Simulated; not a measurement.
# C2H5GeN: single points with varied inputs

Aim: run C2H5GeN under a spread of inputs, and see what each costs and gives.

Method: the settings change from run to run; program: unnamed code, Gaussian basis.

## Step 1: The relaxed structure

An earlier PBE0-D4 in a triple-zeta def2 set relaxation fixed the geometry.

SMILES `N=[C]1[CH2][GeH2]1`, 9 atoms, charge 0, spin multiplicity 1.

Atoms are counted from 1 here; the program's logs count them from 0.

Bond lengths: N1–C2 1.252 Å, N1–H5 1.027 Å, C2–C3 1.493 Å, C2–Ge4 1.930 Å, C3–Ge4 1.989 Å, C3–H6 1.089 Å, C3–H7 1.089 Å, Ge4–H8 1.526 Å, Ge4–H9 1.526 Å. Angles: C2–N1–H5 110.6°, N1–C2–C3 141.3°, N1–C2–Ge4 149.0°, C3–C2–Ge4 69.7°, C2–C3–Ge4 65.5°, C2–C3–H6 116.5°, C2–C3–H7 116.5°, Ge4–C3–H6 118.6°, Ge4–C3–H7 118.4°, H6–C3–H7 113.2°, C2–Ge4–C3 44.8°, C2–Ge4–H8 120.6°, C2–Ge4–H9 120.6°, C3–Ge4–H8 117.0°, C3–Ge4–H9 117.0°, H8–Ge4–H9 116.5°.

## Step 2: BHLYP/def2-TZVPD

Set apart from the defaults: the search for lower states set to light.

The input, in.yaml:

```yaml
crystal:
  periodic: [false, false, false]
  atoms:
    - {symbol: N, position_ang: [-1.012329, 0.884178, -1.521226]}
    - {symbol: C, position_ang: [-0.426620, 0.306473, -0.577686]}
    - {symbol: C, position_ang: [0.869952, 0.303653, 0.161675]}
    - {symbol: Ge, position_ang: [-0.453772, -1.029218, 0.814571]}
    - {symbol: H, position_ang: [-0.406566, 1.602571, -1.935924]}
    - {symbol: H, position_ang: [1.741275, -0.052067, -0.385518]}
    - {symbol: H, position_ang: [1.078195, 1.173975, 0.781651]}
    - {symbol: H, position_ang: [-0.178811, -2.494380, 0.490424]}
    - {symbol: H, position_ang: [-1.122923, -0.741384, 2.155032]}
basis:
  gaussian: {orbitals: def2-TZVPD}
hamiltonian: {xc: {name: BHLYP}}
scf: {lower_state_search: light}
output: {forces: true}
```

Run with:

```sh
dft run in.yaml --threads 2 --pin off --events-out ev --progress --plain --max-ram 4352MiB
```

The log of the run (excerpt; [...] marks lines left out):

```text
Functional definition: BHLYP
  name "BHLYP"
  cite "Becke, J. Chem. Phys. 98, 1372 (1993) doi:10.1063/1.464304"
  cite "Becke, Phys. Rev. A 38, 3098 (1988) doi:10.1103/PhysRevA.38.3098"
  cite "Lee, Yang & Parr, Phys. Rev. B 37, 785 (1988) doi:10.1103/PhysRevB.37.785"
[...]
1366 factors; their error is unknown
[...]
mean field -60159.63106416 eV, -2210.8256639453 hartree, gradient 1.4e-5 eV, S^2 0.000000; 0 other end points of the search recorded, 0 dependent functions left out
[...]
reference -60159.63125295 eV, -2210.8256708831 hartree; 28, 28 occupied and 182, 182 virtual orbitals, 1366 factors
Total energy: -60159.63125295 eV, -2210.8256708831 hartree
Atom 0 at    -1.012329     0.884178    -1.521226 Å, force     0.650571     0.031213     0.334247 eV/Å
Atom 1 at    -0.426620     0.306473    -0.577686 Å, force    -0.359906     0.131891    -0.339388 eV/Å
Atom 2 at     0.869952     0.303653     0.161675 Å, force     0.232317     0.126487    -0.000037 eV/Å
Atom 3 at    -0.453772    -1.029218     0.814571 Å, force     0.045119    -0.015016     0.037532 eV/Å
Atom 4 at    -0.406566     1.602571    -1.935924 Å, force    -0.256061    -0.266105     0.137072 eV/Å
Atom 5 at     1.741275    -0.052067    -0.385518 Å, force    -0.245639     0.118266     0.135967 eV/Å
Atom 6 at     1.078195     1.173975     0.781651 Å, force    -0.059110    -0.225474    -0.197065 eV/Å
Atom 7 at    -0.178811    -2.494380     0.490424 Å, force    -0.053936     0.140758     0.033137 eV/Å
Atom 8 at    -1.122923    -0.741384     2.155032 Å, force     0.046646    -0.042020    -0.141464 eV/Å
Dipole moment:     0.381353    -0.066338     0.286925 e Å
```

Wall time 6 s (2 threads of AMD EPYC 7B13, shared host); peak memory 0.58 GiB.

Largest force 0.732 eV/Å, dipole 2.31 D.

## Step 3: RPBE/def2-TZVPP

Options: charge +1, multiplicity 2.

in.yaml, as its differences from that of step 2:

```diff
@@ -13,5 +13,6 @@
 basis:
-  gaussian: {orbitals: def2-TZVPD}
-hamiltonian: {xc: {name: BHLYP}}
-scf: {lower_state_search: light}
+  gaussian: {orbitals: def2-TZVPP}
+total_charge: 1
+magnetization: {spin_polarized: true, initial_magnetization: 1}
+hamiltonian: {xc: {name: RPBE}}
 output: {forces: true}
```

Launched as before.

The log of the run (excerpt; [...] marks lines left out):

```text
Functional definition: RPBE
  name "RPBE"
  cite "Hammer, Hansen & Nørskov, Phys. Rev. B 59, 7413 (1999) doi:10.1103/PhysRevB.59.7413"
  cite "Perdew, Burke & Ernzerhof, Phys. Rev. Lett. 77, 3865 (1996) doi:10.1103/PhysRevLett.77.3865"
[...]
1168 factors; their error is unknown
[...]
mean field -60151.82265505 eV, -2210.5387102033 hartree, gradient 4.8e-5 eV, S^2 0.752117; 1 other end points of the search recorded, 0 dependent functions left out
[...]
reference -60151.82269350 eV, -2210.5387116165 hartree; 28, 27 occupied and 183, 184 virtual orbitals, 1168 factors
Total energy: -60151.82269350 eV, -2210.5387116165 hartree
Atom 0 at    -1.012329     0.884178    -1.521226 Å, force     1.044065    -1.381004     2.048330 eV/Å
Atom 1 at    -0.426620     0.306473    -0.577686 Å, force    -0.074627     3.334182    -3.553609 eV/Å
Atom 2 at     0.869952     0.303653     0.161675 Å, force    -0.381942    -0.564945     0.382228 eV/Å
Atom 3 at    -0.453772    -1.029218     0.814571 Å, force     0.794679    -1.951629     2.502412 eV/Å
Atom 4 at    -0.406566     1.602571    -1.935924 Å, force    -0.472020     0.505172    -0.800276 eV/Å
Atom 5 at     1.741275    -0.052067    -0.385518 Å, force    -0.011890    -0.363843    -0.338761 eV/Å
Atom 6 at     1.078195     1.173975     0.781651 Å, force    -0.345977     0.256539     0.247202 eV/Å
Atom 7 at    -0.178811    -2.494380     0.490424 Å, force    -0.178728    -0.099929    -0.416530 eV/Å
Atom 8 at    -1.122923    -0.741384     2.155032 Å, force    -0.373562     0.265457    -0.070997 eV/Å
Dipole moment:     0.317361     0.312949    -0.149455 e Å
```

It took 5.5 s on 2 threads of AMD EPYC 7B13, shared host.

Largest force 4.873 eV/Å, ⟨S²⟩ 0.752.

## Step 4: BHLYP/6-31G

This run has a grid of angular degree 47, the search for lower states set to off.

in.yaml, as its differences from that of step 3:

```diff
@@ -13,6 +13,4 @@
 basis:
-  gaussian: {orbitals: def2-TZVPP}
-total_charge: 1
-magnetization: {spin_polarized: true, initial_magnetization: 1}
-hamiltonian: {xc: {name: RPBE}}
-output: {forces: true}
+  gaussian: {orbitals: 6-31G, final_grid: {core_spheres: 20, valence_spheres: 16, degree: 47}}
+hamiltonian: {xc: {name: BHLYP}}
+scf: {lower_state_search: off}
```

Launched as before.

The log of the run (excerpt; [...] marks lines left out):

```text
Functional definition: BHLYP
  name "BHLYP"
  cite "Becke, J. Chem. Phys. 98, 1372 (1993) doi:10.1063/1.464304"
  cite "Becke, Phys. Rev. A 38, 3098 (1988) doi:10.1103/PhysRevA.38.3098"
  cite "Lee, Yang & Parr, Phys. Rev. B 37, 785 (1988) doi:10.1103/PhysRevB.37.785"
[...]
796 factors; integrals over basis functions are off by at most 4.1e-4 eV
[...]
mean field -60147.27145531 eV, -2210.3714566978 hartree, gradient 1.4e-6 eV, S^2 0.000000; 0 other end points of the search recorded, 0 dependent functions left out
reference -60147.27161229 eV, -2210.3714624667 hartree; 28, 28 occupied and 38, 38 virtual orbitals, 796 factors
Total energy: -60147.27161229 eV, -2210.3714624667 hartree
Checks for a lower state left out: stability, starts, cluster_reference, orbital_swaps, neighbouring_geometries, increment
```

Wall time 1.2 s (2 threads of AMD EPYC 7B13, shared host).

## Step 5: BLYP/def2-TZVP

Options: atoms shaken by 0.03 Å, D3(BJ) dispersion, high accuracy.

The input, in.yaml:

```yaml
crystal:
  periodic: [false, false, false]
  atoms:
    - {symbol: N, position_ang: [-1.025438, 0.912730, -1.545791]}
    - {symbol: C, position_ang: [-0.430316, 0.284138, -0.590174]}
    - {symbol: C, position_ang: [0.881861, 0.327424, 0.210060]}
    - {symbol: Ge, position_ang: [-0.428884, -1.025021, 0.821750]}
    - {symbol: H, position_ang: [-0.424381, 1.571428, -1.966077]}
    - {symbol: H, position_ang: [1.763275, -0.059603, -0.330423]}
    - {symbol: H, position_ang: [1.109741, 1.167353, 0.783475]}
    - {symbol: H, position_ang: [-0.181529, -2.504091, 0.464695]}
    - {symbol: H, position_ang: [-1.137938, -0.764907, 2.164051]}
basis:
  gaussian: {orbitals: def2-TZVP}
hamiltonian: {xc: {name: BLYP}, dispersion: d3bj}
accuracy: high
```

The command is unchanged.

The log of the run:

```text
Functional definition: BLYP
  name "BLYP"
  cite "Becke, Phys. Rev. A 38, 3098 (1988) doi:10.1103/PhysRevA.38.3098"
  cite "Lee, Yang & Parr, Phys. Rev. B 37, 785 (1988) doi:10.1103/PhysRevB.37.785"
  parameter beta = 0.0042
  parameter a = 0.04918
  parameter b = 0.132
  parameter c = 0.2533
  parameter d = 0.349
  exchange = b88_x(beta = beta)
  correlation = lyp_c(a = a, b = b, c = c, d = d)
3043 factors; integrals over basis functions are off by at most 4.4e-9 eV
mean field evaluation 1: about -60146.2065 eV, gradient 8.7e1 eV
mean field evaluation 2: about -60020.4627 eV, gradient 2.0e2 eV
mean field evaluation 4: about -60160.3310 eV, gradient 3.2e1 eV
mean field evaluation 8: about -60162.5696 eV, gradient 3.8e-1 eV
mean field evaluation 16: about -60162.5704 eV, gradient 2.3e-4 eV
mean field -60162.57042241 eV, -2210.9336833687 hartree, gradient 9.1e-8 eV, S^2 0.000000; 0 other end points of the search recorded, 0 dependent functions left out
reference -60162.57048118 eV, -2210.9336855284 hartree; 28, 28 occupied and 143, 143 virtual orbitals, 3043 factors
Total energy: -60162.95261773 eV, -2210.9477287875 hartree
```

It took 8 s on 2 threads of AMD EPYC 7B13, shared host; peak memory 0.68 GiB.

## Step 6: wPBEh/x2c-TZVPPall

Set apart from the defaults: a grid of angular degree 23, a point charge of 0.50 e beside it, high accuracy.

The input, in.yaml:

```yaml
crystal:
  periodic: [false, false, false]
  atoms:
    - {symbol: N, position_ang: [-1.012329, 0.884178, -1.521226]}
    - {symbol: C, position_ang: [-0.426620, 0.306473, -0.577686]}
    - {symbol: C, position_ang: [0.869952, 0.303653, 0.161675]}
    - {symbol: Ge, position_ang: [-0.453772, -1.029218, 0.814571]}
    - {symbol: H, position_ang: [-0.406566, 1.602571, -1.935924]}
    - {symbol: H, position_ang: [1.741275, -0.052067, -0.385518]}
    - {symbol: H, position_ang: [1.078195, 1.173975, 0.781651]}
    - {symbol: H, position_ang: [-0.178811, -2.494380, 0.490424]}
    - {symbol: H, position_ang: [-1.122923, -0.741384, 2.155032]}
basis:
  gaussian: {orbitals: x2c-TZVPPall, final_grid: {core_spheres: 8, valence_spheres: 7, degree: 23}, point_charges: [{charge: 0.50, position_ang: [4.593, -0.391, -0.519]}]}
hamiltonian: {xc: {name: wPBEh}}
accuracy: high
```

Same command.

The log of the run (excerpt; [...] marks lines left out):

```text
Functional definition: wPBEh
  name "wPBEh"
  cite "Heyd, Scuseria & Ernzerhof, J. Chem. Phys. 118, 8207 (2003) doi:10.1063/1.1564060"
  cite "Krukau, Vydrov, Izmaylov & Scuseria, J. Chem. Phys. 125, 224106 (2006) doi:10.1063/1.2404663"
  cite "Heyd & Scuseria, J. Chem. Phys. 120, 7274 (2004) doi:10.1063/1.1668634"
  cite "Ernzerhof & Perdew, J. Chem. Phys. 109, 3313 (1998) doi:10.1063/1.476928"
  cite "Perdew, Burke & Ernzerhof, Phys. Rev. Lett. 77, 3865 (1996) doi:10.1103/PhysRevLett.77.3865"
  parent pbe
[...]
3644 factors; integrals over basis functions are off by at most 6.5e-9 eV
105 factors; integrals over basis functions are off by at most 1.6e-9 eV
[...]
mean field -60746.38732434 eV, -2232.3885587895 hartree, gradient 5.0e-8 eV, S^2 0.000000; 0 other end points of the search recorded, 0 dependent functions left out
reference -60746.38732865 eV, -2232.3885589478 hartree; 28, 28 occupied and 183, 183 virtual orbitals, 3644 factors
Total energy: -60746.38732865 eV, -2232.3885589478 hartree
Relativity: scalar
```

It took 12 s on 2 threads of AMD EPYC 7B13, shared host; peak memory 1.2 GiB.

## Step 7: r2SCAN/def2-mTZVPP

Set apart from the defaults: coordinates scaled by 0.96, D3(BJ) with three-body dispersion.

The input, in.yaml:

```yaml
crystal:
  periodic: [false, false, false]
  atoms:
    - {symbol: N, position_ang: [-0.971836, 0.848811, -1.460377]}
    - {symbol: C, position_ang: [-0.409555, 0.294214, -0.554578]}
    - {symbol: C, position_ang: [0.835154, 0.291507, 0.155208]}
    - {symbol: Ge, position_ang: [-0.435621, -0.988049, 0.781989]}
    - {symbol: H, position_ang: [-0.390303, 1.538468, -1.858487]}
    - {symbol: H, position_ang: [1.671624, -0.049984, -0.370097]}
    - {symbol: H, position_ang: [1.035067, 1.127016, 0.750385]}
    - {symbol: H, position_ang: [-0.171659, -2.394605, 0.470807]}
    - {symbol: H, position_ang: [-1.078006, -0.711728, 2.068831]}
basis:
  gaussian: {orbitals: def2-mTZVPP}
hamiltonian: {xc: {name: r2SCAN}, dispersion: d3bjatm}
output: {forces: true}
```

Same command.

The log of the run (excerpt; [...] marks lines left out):

```text
Functional definition: r2SCAN
  name "r2SCAN"
  cite "Furness, Kaplan, Ning, Perdew & Sun, J. Phys. Chem. Lett. 11, 8208 (2020) doi:10.1021/acs.jpclett.0c02405"
  cite "Furness, Kaplan, Ning, Perdew & Sun, J. Phys. Chem. Lett. 11, 9248 (2020) doi:10.1021/acs.jpclett.0c03077"
  parent r2scan
[...]
1155 factors; their error is unknown
[...]
mean field -60159.44976996 eV, -2210.8190015066 hartree, gradient 4.9e-5 eV, S^2 0.000000; 0 other end points of the search recorded, 0 dependent functions left out
[...]
reference -60159.44977912 eV, -2210.8190018430 hartree; 28, 28 occupied and 95, 95 virtual orbitals, 1155 factors
Total energy: -60159.49817117 eV, -2210.8207802182 hartree
Atom 0 at    -0.971836     0.848811    -1.460377 Å, force    -3.256176     1.027117    -2.940263 eV/Å
Atom 1 at    -0.409555     0.294214    -0.554578 Å, force     0.542886    -1.215295     1.602427 eV/Å
Atom 2 at     0.835154     0.291507     0.155208 Å, force     0.837836     0.096502     0.372705 eV/Å
Atom 3 at    -0.435621    -0.988049     0.781989 Å, force    -0.743179    -1.329924     0.976395 eV/Å
Atom 4 at    -0.390303     1.538468    -1.858487 Å, force     1.011733     1.448400    -0.953621 eV/Å
Atom 5 at     1.671624    -0.049984    -0.370097 Å, force     1.436165    -0.545041    -0.834583 eV/Å
Atom 6 at     1.035067     1.127016     0.750385 Å, force     0.394475     1.382045     0.994524 eV/Å
Atom 7 at    -0.171659    -2.394605     0.470807 Å, force     0.237604    -1.083118    -0.226695 eV/Å
Atom 8 at    -1.078006    -0.711728     2.068831 Å, force    -0.461342     0.219314     1.009113 eV/Å
Dipole moment:     0.400609     0.017600     0.209352 e Å
```

It took 2.7 s on 2 threads of AMD EPYC 7B13, shared host.

Largest force 4.506 eV/Å, dipole 2.17 D.

## Step 8: PBE-QIDH/aug-cc-pVDZ

This run has multiplicity 3, a point charge of 0.50 e beside it, high accuracy.

The input, in.yaml:

```yaml
crystal:
  periodic: [false, false, false]
  atoms:
    - {symbol: N, position_ang: [-1.012329, 0.884178, -1.521226]}
    - {symbol: C, position_ang: [-0.426620, 0.306473, -0.577686]}
    - {symbol: C, position_ang: [0.869952, 0.303653, 0.161675]}
    - {symbol: Ge, position_ang: [-0.453772, -1.029218, 0.814571]}
    - {symbol: H, position_ang: [-0.406566, 1.602571, -1.935924]}
    - {symbol: H, position_ang: [1.741275, -0.052067, -0.385518]}
    - {symbol: H, position_ang: [1.078195, 1.173975, 0.781651]}
    - {symbol: H, position_ang: [-0.178811, -2.494380, 0.490424]}
    - {symbol: H, position_ang: [-1.122923, -0.741384, 2.155032]}
basis:
  gaussian: {orbitals: aug-cc-pVDZ, point_charges: [{charge: 0.50, position_ang: [6.062, -0.795, 0.362]}]}
magnetization: {spin_polarized: true, initial_magnetization: 2}
hamiltonian: {xc: {name: PBE-QIDH}}
accuracy: high
output: {forces: true}
```

Launched as before.

The log of the run (excerpt; [...] marks lines left out):

```text
Functional definition: PBE-QIDH
  name "PBE-QIDH"
  cite "Brémond, Sancho-García, Pérez-Jiménez & Adamo, J. Chem. Phys. 141, 031101 (2014) doi:10.1063/1.4890314"
  cite "Perdew, Burke & Ernzerhof, Phys. Rev. Lett. 77, 3865 (1996) doi:10.1103/PhysRevLett.77.3865"
[...]
2971 factors; integrals over basis functions are off by at most 4.6e-9 eV
[...]
mean field -60128.23391565 eV, -2209.6718400194 hartree, gradient 6.0e-8 eV, S^2 2.024403; 5 other end points of the search recorded, 0 dependent functions left out
12 core orbitals not correlated: weight in the atoms' cores, before any rotation towards them, 1.000 or more for the frozen orbitals, at most 0.000 for the correlated occupied ones
reference -60128.23391843 eV, -2209.6718401215 hartree; 17, 15 occupied and 121, 123 virtual orbitals, 2971 factors
second order -17.69922394 eV of doubles, -0.00000000 eV of singles
[...]
Total energy: -60134.13365974 eV, -2209.8886516158 hartree
Atom 0 at    -1.012329     0.884178    -1.521226 Å, force     0.213914     1.195052    -1.182156 eV/Å
Atom 1 at    -0.426620     0.306473    -0.577686 Å, force     0.613109    -0.357889     0.792153 eV/Å
Atom 2 at     0.869952     0.303653     0.161675 Å, force    -0.711689    -1.062579     0.814491 eV/Å
Atom 3 at    -0.453772    -1.029218     0.814571 Å, force     1.143690     0.317704     0.361378 eV/Å
Atom 4 at    -0.406566     1.602571    -1.935924 Å, force    -1.024774    -0.020201    -0.558790 eV/Å
Atom 5 at     1.741275    -0.052067    -0.385518 Å, force     0.262223    -0.237553    -0.328103 eV/Å
Atom 6 at     1.078195     1.173975     0.781651 Å, force    -0.077092     0.313388     0.234113 eV/Å
Atom 7 at    -0.178811    -2.494380     0.490424 Å, force    -0.188511    -0.103213    -0.077297 eV/Å
Atom 8 at    -1.122923    -0.741384     2.155032 Å, force    -0.229604    -0.045180    -0.053515 eV/Å
Dipole moment:     0.155749    -0.141497     0.317306 e Å
```

Wall time 87 s (2 threads of AMD EPYC 7B13, shared host); peak memory 1.2 GiB.

Largest force 1.695 eV/Å, dipole 1.83 D, ⟨S²⟩ 2.024.

## Step 9: wB97/def2-mTZVP

This run has charge +1, multiplicity 2, restricted open-shell orbitals, the search for lower states set to full.

in.yaml, as its differences from that of step 8:

```diff
@@ -13,6 +13,7 @@
 basis:
-  gaussian: {orbitals: aug-cc-pVDZ, point_charges: [{charge: 0.50, position_ang: [6.062, -0.795, 0.362]}]}
-magnetization: {spin_polarized: true, initial_magnetization: 2}
-hamiltonian: {xc: {name: PBE-QIDH}}
-accuracy: high
+  gaussian: {orbitals: def2-mTZVP}
+total_charge: 1
+magnetization: {spin_polarized: false, initial_magnetization: 1}
+hamiltonian: {xc: {name: wB97}}
+scf: {lower_state_search: full}
 output: {forces: true}
```

Same command.

The log of the run (excerpt; [...] marks lines left out):

```text
Functional definition: wB97
  name "wB97"
  cite "Chai & Head-Gordon, J. Chem. Phys. 128, 084106 (2008) doi:10.1063/1.2834918"
  cite "Becke, J. Chem. Phys. 107, 8554 (1997) doi:10.1063/1.475007"
[...]
  # The coefficients of nought are those of the uniform gas.
[...]
      + integral(e_c_pw_opposite_spin*poly(b97_u_opposite, 1, cos1, cos2, cos3, cos4))
1069 factors; their error is unknown
358 factors; integrals over basis functions are off by at most 1.1e-5 eV
[...]
mean field -60156.58524819 eV, -2210.7137322731 hartree, gradient 4.8e-5 eV, S^2 0.750000; 7 other end points of the search recorded, 0 dependent functions left out
[...]
reference -60156.58523866 eV, -2210.7137319228 hartree; 28, 27 occupied and 80, 81 virtual orbitals, 1069 factors
Total energy: -60156.58523866 eV, -2210.7137319228 hartree
Atom 0 at    -1.012329     0.884178    -1.521226 Å, force     1.724897    -2.092226     3.186895 eV/Å
Atom 1 at    -0.426620     0.306473    -0.577686 Å, force    -0.587430     4.398531    -4.969326 eV/Å
Atom 2 at     0.869952     0.303653     0.161675 Å, force    -0.650875    -1.077889     0.771266 eV/Å
Atom 3 at    -0.453772    -1.029218     0.814571 Å, force     1.366707    -1.802391     2.668715 eV/Å
Atom 4 at    -0.406566     1.602571    -1.935924 Å, force    -0.541953     0.279115    -0.600730 eV/Å
Atom 5 at     1.741275    -0.052067    -0.385518 Å, force    -0.281047    -0.289995    -0.263947 eV/Å
Atom 6 at     1.078195     1.173975     0.781651 Å, force    -0.471882     0.066809     0.069321 eV/Å
Atom 7 at    -0.178811    -2.494380     0.490424 Å, force    -0.296739     0.289768    -0.401093 eV/Å
Atom 8 at    -1.122923    -0.741384     2.155032 Å, force    -0.261676     0.228278    -0.461099 eV/Å
Dipole moment:     0.333731     0.270720    -0.095584 e Å
```

Wall time 33 s (2 threads of AMD EPYC 7B13, shared host).

Largest force 6.662 eV/Å.

## Step 10: PBEsol/cc-pVTZ

Options: D4 dispersion, the search for lower states set to off.

in.yaml, as its differences from that of step 9:

```diff
@@ -13,7 +13,4 @@
 basis:
-  gaussian: {orbitals: def2-mTZVP}
-total_charge: 1
-magnetization: {spin_polarized: false, initial_magnetization: 1}
-hamiltonian: {xc: {name: wB97}}
-scf: {lower_state_search: full}
-output: {forces: true}
+  gaussian: {orbitals: cc-pVTZ}
+hamiltonian: {xc: {name: PBEsol}, dispersion: d4}
+scf: {lower_state_search: off}
```

Launched as before.

The log of the run (excerpt; [...] marks lines left out):

```text
Functional definition: PBEsol
  name "PBEsol"
  cite "Perdew et al., Phys. Rev. Lett. 100, 136406 (2008) doi:10.1103/PhysRevLett.100.136406"
  cite "Perdew, Burke & Ernzerhof, Phys. Rev. Lett. 77, 3865 (1996) doi:10.1103/PhysRevLett.77.3865"
  parent pbesol
[...]
1160 factors; their error is unknown
[...]
mean field -60094.72547391 eV, -2208.4404274982 hartree, gradient 5.3e-6 eV, S^2 0.000000; 0 other end points of the search recorded, 0 dependent functions left out
reference -60094.72551378 eV, -2208.4404289636 hartree; 28, 28 occupied and 175, 175 virtual orbitals, 1160 factors
Total energy: -60094.78083571 eV, -2208.4424620069 hartree
Checks for a lower state left out: stability, starts, cluster_reference, orbital_swaps, neighbouring_geometries, increment
```

Run time: 1.5 s. Hardware: 2 threads of AMD EPYC 7B13, shared host.

## Step 11: All runs side by side

```tsv
level	charge	multiplicity	geometry	functions	energy (eV)	time
BHLYP/def2-TZVPD	0	1	relaxed	210	-60159.631	6 s
RPBE/def2-TZVPP	1	2	relaxed	211	-60151.823	5.5 s
BHLYP/6-31G	0	1	relaxed	66	-60147.272	1.2 s
BLYP/def2-TZVP	0	1	shaken	171	-60162.953	8 s
wPBEh/x2c-TZVPPall	0	1	relaxed, point charge	211	-60746.387	12 s
r2SCAN/def2-mTZVPP	0	1	scaled	123	-60159.498	2.7 s
PBE-QIDH/aug-cc-pVDZ	0	3	relaxed, point charge	150	-60134.134	87 s
wB97/def2-mTZVP	1	2	relaxed	108	-60156.585	33 s
PBEsol/cc-pVTZ	0	1	relaxed	203	-60094.781	1.5 s
```

## Step 12: What came out

```
                                         quantity                       value
                                             runs                           9
                                         quickest          BHLYP/6-31G, 1.2 s
                                          slowest  PBE-QIDH/aug-cc-pVDZ, 87 s
spread of total energies, same state and geometry                     64.9 eV
```

**Reading.** Run time spans a factor of 73, from BHLYP/6-31G to PBE-QIDH/aug-cc-pVDZ. The jobs differ in tasks and options as well as level. The totals spread over 65 eV; they can't be compared across methods or bases. At the PBE0-D4/def2-TZVP geometry and in the same state, runs without warnings or point charges leave forces up to 0.73 eV/Å (BHLYP/def2-TZVPD), against 4.5 eV/Å where the atoms were moved.
